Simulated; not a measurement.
## Molecular dynamics of KCa2Ta3O10

input.yaml

```yaml
accuracy: low
crystal:
  lattice:
    - [4.019681, 0.0, 0.0]
    - [0.0, 2.012217, 15.43181]
    - [0.0, -2.012217, 15.43181]
  atoms:
    - { symbol: K, position: [0.05530569, 0.73858301, 0.79673324] }
    - { symbol: Ca, position: [-0.07268744, 0.97253325, 0.88020532] }
    - { symbol: Ca, position: [-0.04991057, 0.05762546, 0.10474653] }
    - { symbol: Ta, position: [0.50587942, 0.60552791, 0.67566523] }
    - { symbol: Ta, position: [0.52651329, 0.36641361, 0.34859076] }
    - { symbol: Ta, position: [0.49747655, 0.54146603, 0.45725575] }
    - { symbol: O, position: [0.007113, 0.62668851, 0.62469912] }
    - { symbol: O, position: [-0.0221554, 0.24938256, 0.47251531] }
    - { symbol: O, position: [0.47103318, 0.79992664, 0.947329] }
    - { symbol: O, position: [0.41314643, 0.15730141, 0.10083707] }
    - { symbol: O, position: [0.49669574, 0.71481715, 0.68515575] }
    - { symbol: O, position: [0.55168027, 0.28197204, 0.31445005] }
    - { symbol: O, position: [0.51692537, 0.61385448, 0.51063618] }
    - { symbol: O, position: [0.48817625, 0.37915144, 0.50367476] }
    - { symbol: O, position: [-0.00544489, 0.46963551, 0.53028635] }
    - { symbol: O, position: [0.4169662, 1.02869446, 0.96371785] }
basis:
  ecutwfc: 420.0
kpoints:
  mp_grid: { grid: [2, 2, 2] }
hamiltonian:
  xc: pbe
scf:
  occupations: { method: fermi_dirac, width: 0.05 }
  lower_state_search: "off"
md:
  timestep: 1.5
  n_steps: 60
  ensemble: nvt_nose_hoover
  temperature: 1560.0
  initial_velocities: maxwell_boltzmann
  seed: 792690
  nose_hoover: { tau: 100.0, chain_length: 5 }
```

Run as:

```bash
$ dft run input.yaml --threads 1 --pin off --max-ram 3072MiB --backend cpu --events-out ev --progress --plain --runs-dir out
```

It goes on from the last frame of an earlier run, with new velocities.

Output, in part (one step line in 2):

```
md step     0: t =     0.00 fs  T =  1560.0 K  F+E_penalty+E_count = -40660.84661189 eV  E_kin = 3.024684 eV  conserved = -40657.82192792 eV  (12 SCF iters)
md step     2: t =     3.00 fs  T =  1497.8 K  F+E_penalty+E_count = -40660.72637650 eV  E_kin = 2.904056 eV  conserved = -40657.82237202 eV  (10 SCF iters)
md step     4: t =     6.00 fs  T =  1584.5 K  F+E_penalty+E_count = -40660.89715531 eV  E_kin = 3.072222 eV  conserved = -40657.82520217 eV  (11 SCF iters)
md step     6: t =     9.00 fs  T =  1728.4 K  F+E_penalty+E_count = -40661.17890812 eV  E_kin = 3.351216 eV  conserved = -40657.82808201 eV  (5 SCF iters)
md step     8: t =    12.00 fs  T =  1830.0 K  F+E_penalty+E_count = -40661.37790449 eV  E_kin = 3.548133 eV  conserved = -40657.82963304 eV  (5 SCF iters)
md step    10: t =    15.00 fs  T =  1830.9 K  F+E_penalty+E_count = -40661.38115080 eV  E_kin = 3.549960 eV  conserved = -40657.82944023 eV  (11 SCF iters)
md step    12: t =    18.00 fs  T =  1732.1 K  F+E_penalty+E_count = -40661.19036407 eV  E_kin = 3.358460 eV  conserved = -40657.82753598 eV  (4 SCF iters)
md step    14: t =    21.00 fs  T =  1591.4 K  F+E_penalty+E_count = -40660.91777559 eV  E_kin = 3.085520 eV  conserved = -40657.82481154 eV  (5 SCF iters)
md step    16: t =    24.00 fs  T =  1489.2 K  F+E_penalty+E_count = -40660.72166541 eV  E_kin = 2.887452 eV  conserved = -40657.82378314 eV  (4 SCF iters)
md step    18: t =    27.00 fs  T =  1455.6 K  F+E_penalty+E_count = -40660.66139588 eV  E_kin = 2.822246 eV  conserved = -40657.82605341 eV  (5 SCF iters)
md step    20: t =    30.00 fs  T =  1430.7 K  F+E_penalty+E_count = -40660.61824380 eV  E_kin = 2.773899 eV  conserved = -40657.82893829 eV  (10 SCF iters)
md step    22: t =    33.00 fs  T =  1341.5 K  F+E_penalty+E_count = -40660.44645334 eV  E_kin = 2.600967 eV  conserved = -40657.82825940 eV  (5 SCF iters)
md step    24: t =    36.00 fs  T =  1214.6 K  F+E_penalty+E_count = -40660.19760532 eV  E_kin = 2.355081 eV  conserved = -40657.82424332 eV  (5 SCF iters)
md step    26: t =    39.00 fs  T =  1162.7 K  F+E_penalty+E_count = -40660.09503807 eV  E_kin = 2.254288 eV  conserved = -40657.82238355 eV  (5 SCF iters)
md step    28: t =    42.00 fs  T =  1235.5 K  F+E_penalty+E_count = -40660.23786733 eV  E_kin = 2.395497 eV  conserved = -40657.82495948 eV  (4 SCF iters)
md step    30: t =    45.00 fs  T =  1358.2 K  F+E_penalty+E_count = -40660.47683714 eV  E_kin = 2.633413 eV  conserved = -40657.82800321 eV  (11 SCF iters)
md step    32: t =    48.00 fs  T =  1431.6 K  F+E_penalty+E_count = -40660.61721343 eV  E_kin = 2.775649 eV  conserved = -40657.82896971 eV  (5 SCF iters)
md step    34: t =    51.00 fs  T =  1414.1 K  F+E_penalty+E_count = -40660.57934277 eV  E_kin = 2.741894 eV  conserved = -40657.82822176 eV  (4 SCF iters)
md step    36: t =    54.00 fs  T =  1323.7 K  F+E_penalty+E_count = -40660.39843403 eV  E_kin = 2.566515 eV  conserved = -40657.82644947 eV  (4 SCF iters)
md step    38: t =    57.00 fs  T =  1214.5 K  F+E_penalty+E_count = -40660.18058377 eV  E_kin = 2.354715 eV  conserved = -40657.82461233 eV  (5 SCF iters)
md step    40: t =    60.00 fs  T =  1144.2 K  F+E_penalty+E_count = -40660.03869892 eV  E_kin = 2.218514 eV  conserved = -40657.82381671 eV  (11 SCF iters)
md step    42: t =    63.00 fs  T =  1141.0 K  F+E_penalty+E_count = -40660.02683054 eV  E_kin = 2.212205 eV  conserved = -40657.82414500 eV  (7 SCF iters)
md step    44: t =    66.00 fs  T =  1198.6 K  F+E_penalty+E_count = -40660.13207882 eV  E_kin = 2.324013 eV  conserved = -40657.82484536 eV  (8 SCF iters)
md step    46: t =    69.00 fs  T =  1297.4 K  F+E_penalty+E_count = -40660.31535955 eV  E_kin = 2.515621 eV  conserved = -40657.82545963 eV  (6 SCF iters)
md step    48: t =    72.00 fs  T =  1419.0 K  F+E_penalty+E_count = -40660.54068465 eV  E_kin = 2.751373 eV  conserved = -40657.82580562 eV  (5 SCF iters)
md step    50: t =    75.00 fs  T =  1552.0 K  F+E_penalty+E_count = -40660.78604269 eV  E_kin = 3.009096 eV  conserved = -40657.82599269 eV  (12 SCF iters)
md step    52: t =    78.00 fs  T =  1688.2 K  F+E_penalty+E_count = -40661.03672565 eV  E_kin = 3.273299 eV  conserved = -40657.82655558 eV  (7 SCF iters)
md step    54: t =    81.00 fs  T =  1809.3 K  F+E_penalty+E_count = -40661.25740869 eV  E_kin = 3.508058 eV  conserved = -40657.82761233 eV  (7 SCF iters)
md step    56: t =    84.00 fs  T =  1884.6 K  F+E_penalty+E_count = -40661.38876351 eV  E_kin = 3.654032 eV  conserved = -40657.82842684 eV  (6 SCF iters)
md step    58: t =    87.00 fs  T =  1887.6 K  F+E_penalty+E_count = -40661.38010205 eV  E_kin = 3.659830 eV  conserved = -40657.82885913 eV  (6 SCF iters)
md step    60: t =    90.00 fs  T =  1808.0 K  F+E_penalty+E_count = -40661.21123915 eV  E_kin = 3.505489 eV  conserved = -40657.82804804 eV  (11 SCF iters)
```

All steps were run. The conserved energy stayed within 0.49 meV per atom of its start (net change -0.38 meV per atom), so the integration is sound. A run of 0.09 ps of so small a system gives no equilibrium averages. Limits of this set-up: coarse k mesh, low accuracy level.

Mean squared displacements from the first frame to the last, about the centre of mass: K 0.39 Å², Ca 0.07 Å², Ta 0.03 Å², O 0.23 Å².

Last frame:

```xyz
16
Lattice="4.0197 0.0000 0.0000 0.0000 2.0122 15.4318 0.0000 -2.0122 15.4318" Properties=species:S:1:pos:R:3
K 0.514 0.335 24.017
Ca -0.154 -0.017 28.617
Ca -0.251 -0.070 2.233
Ta 1.919 -0.059 19.831
Ta 1.984 -0.144 11.050
Ta 1.951 0.217 15.330
O 0.059 -0.285 19.288
O 0.168 -0.053 11.615
O 2.111 -0.034 26.818
O 2.252 -0.140 3.986
O 2.067 -0.207 21.559
O 2.338 -0.371 9.319
O 2.336 0.062 17.130
O 2.122 0.132 13.234
O -0.011 0.139 15.391
O 2.363 -0.007 30.917
```

Time of the run: 15 min on 1 thread of AMD EPYC (Zen 3) (shared host), peak memory 0.64 GiB.
